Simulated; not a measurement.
# HgSbS: what a guessed cell relaxes into, part 3 of 3

The task: take a trial cell of HgSbS to zero force and stress.

DFT PBE, scalar-relativistic, plane waves, PAW. Earlier steps stand in the parts before.

## Step 4: Full relaxation

The end of the coarse run is made exact in the group found at a tolerance of 0.06 Å and reduced to its primitive cell.

The input, input.yaml:

```yaml
crystal:
  lattice:
    - [4.2372143187, 0.0, 0.0]
    - [0.0, 4.2372143187, 0.0]
    - [0.0, 0.0, 5.0365005952]
  atoms:
    - { symbol: Hg, position: [0.0, 0.0, 0.0] }
    - { symbol: Sb, position: [0.5, 0.5, 0.0] }
    - { symbol: S, position: [0.5, 0.5, 0.5] }
basis:
  ecutwfc: 420
kpoints:
  mp_grid: { grid: [12, 12, 10] }
hamiltonian:
  xc: pbe
scf:
  occupations: { method: gaussian, width: 0.1 }
output:
  forces: true
  stress: true
  eigenvalues: true
relax:
  adjacent_minimum: "off"
  f_tol: 0.01
  max_steps: 80
  cell: { stress_tol: 0.05 }
```

Run with:

```console
$ dft run input.yaml --threads 1 --pin off --max-ram 2560MiB --backend cpu --events-out ev --progress --plain --runs-dir out
```

The program printed, shortened:

```text
Warning: RAYON_NUM_THREADS=1 ignored (pool sized by the plan → 1); use --threads N
[...]
Pseudopotentials: kind: paw
Pseudopotential: Hg, paw, valence charge 20, recommended cutoff 420 eV (normal), Hg.paw
Pseudopotential: Sb, paw, valence charge 15, recommended cutoff 420 eV (normal), Sb.paw
Pseudopotential: S, paw, valence charge 6, recommended cutoff 420 eV (normal), S.paw
Functional definition: PBE
[...]
Crystal: 3 atoms, lattice volume = 90.425 Å³
[...]
  cell:  # Å, volume = 91.8275 Å³
    - [4.250510731635332, 2.727191231603332e-34, 4.090786847404998e-34]
    - [2.727191231603332e-34, 4.250510731635332, 4.545318719338887e-34]
    - [3.781906955710298e-34, 5.402724222443283e-34, 5.082654363545336]
  atoms:
    - { symbol: Hg, position: [1.6830237648154822e-35, -1.784523044170508e-34, -2.996481357143129e-35] }
    - { symbol: Sb, position: [0.49999999999999994, 0.49999999999999994, 1.5584566036527988e-35] }
    - { symbol: S, position: [0.49999999999999994, 0.49999999999999994, 0.49999999999999994] }
```

Wall time 62 s (1 thread of Arm Neoverse V2, shared host); peak memory 0.58 GiB.

Step by step:

```
step  energy from step 1 (eV/cell)  largest force component (eV/Å)  pressure (GPa)  volume (Å³)
   1                        0.0000                          0.0000            0.81        90.43
   2                       -0.0045                          0.0000           -0.16        92.07
   3                       -0.0048                          0.0000            0.00        91.83
   4                       -0.0051                          0.0000            0.00        91.83
```

Step 1 is the start. Step 4 repeats the geometry before it on a plane-wave basis chosen anew for that cell, so its energy need not be comparable with the rows above.

|  | before | after | change |
| --- | --- | --- | --- |
| a (Å) | 4.237 | 4.251 | +0.3 % |
| b (Å) | 4.237 | 4.251 | +0.3 % |
| c (Å) | 5.037 | 5.083 | +0.9 % |
| volume (Å³/atom) | 30.14 | 30.61 | +1.6 % |
| shortest distance (Å) | 2.518 | 2.541 | +0.9 % |
| space group (0.01 Å) | P4/mmm | P4/mmm | same |

The run keeps the 16 symmetry operations of the start, so it could not have lowered the symmetry.

## Step 5: Outcome

This closing draws on all 3 parts. Changes of volume or cell count from the first structure of part 1.

```
                              quantity                                                                      value
symmetry at the end (tolerance 0.05 Å)                                               space group P4/mmm (No. 123)
                     conventional cell  a = 4.251 Å, b = 4.251 Å, c = 5.083 Å, α = 90.00°, β = 90.00°, γ = 90.00°
                                volume                                                              30.61 Å³/atom
              energy over the elements                                                              +0.16 eV/atom
                       gap on the mesh                                                               none (metal)
```

In words: The space group P4/mmm (No. 123) is kept, and the volume per atom grows by 27.6 % from the first guess. The formation energy is positive, so the separate elements lie lower. No finished test with a distortion of lower symmetry is shown, so the end may be a saddle point. The runs treat Hg, Sb without spin-orbit coupling. Spin polarisation is off in the runs that give these values; a magnetic solution could lie lower.
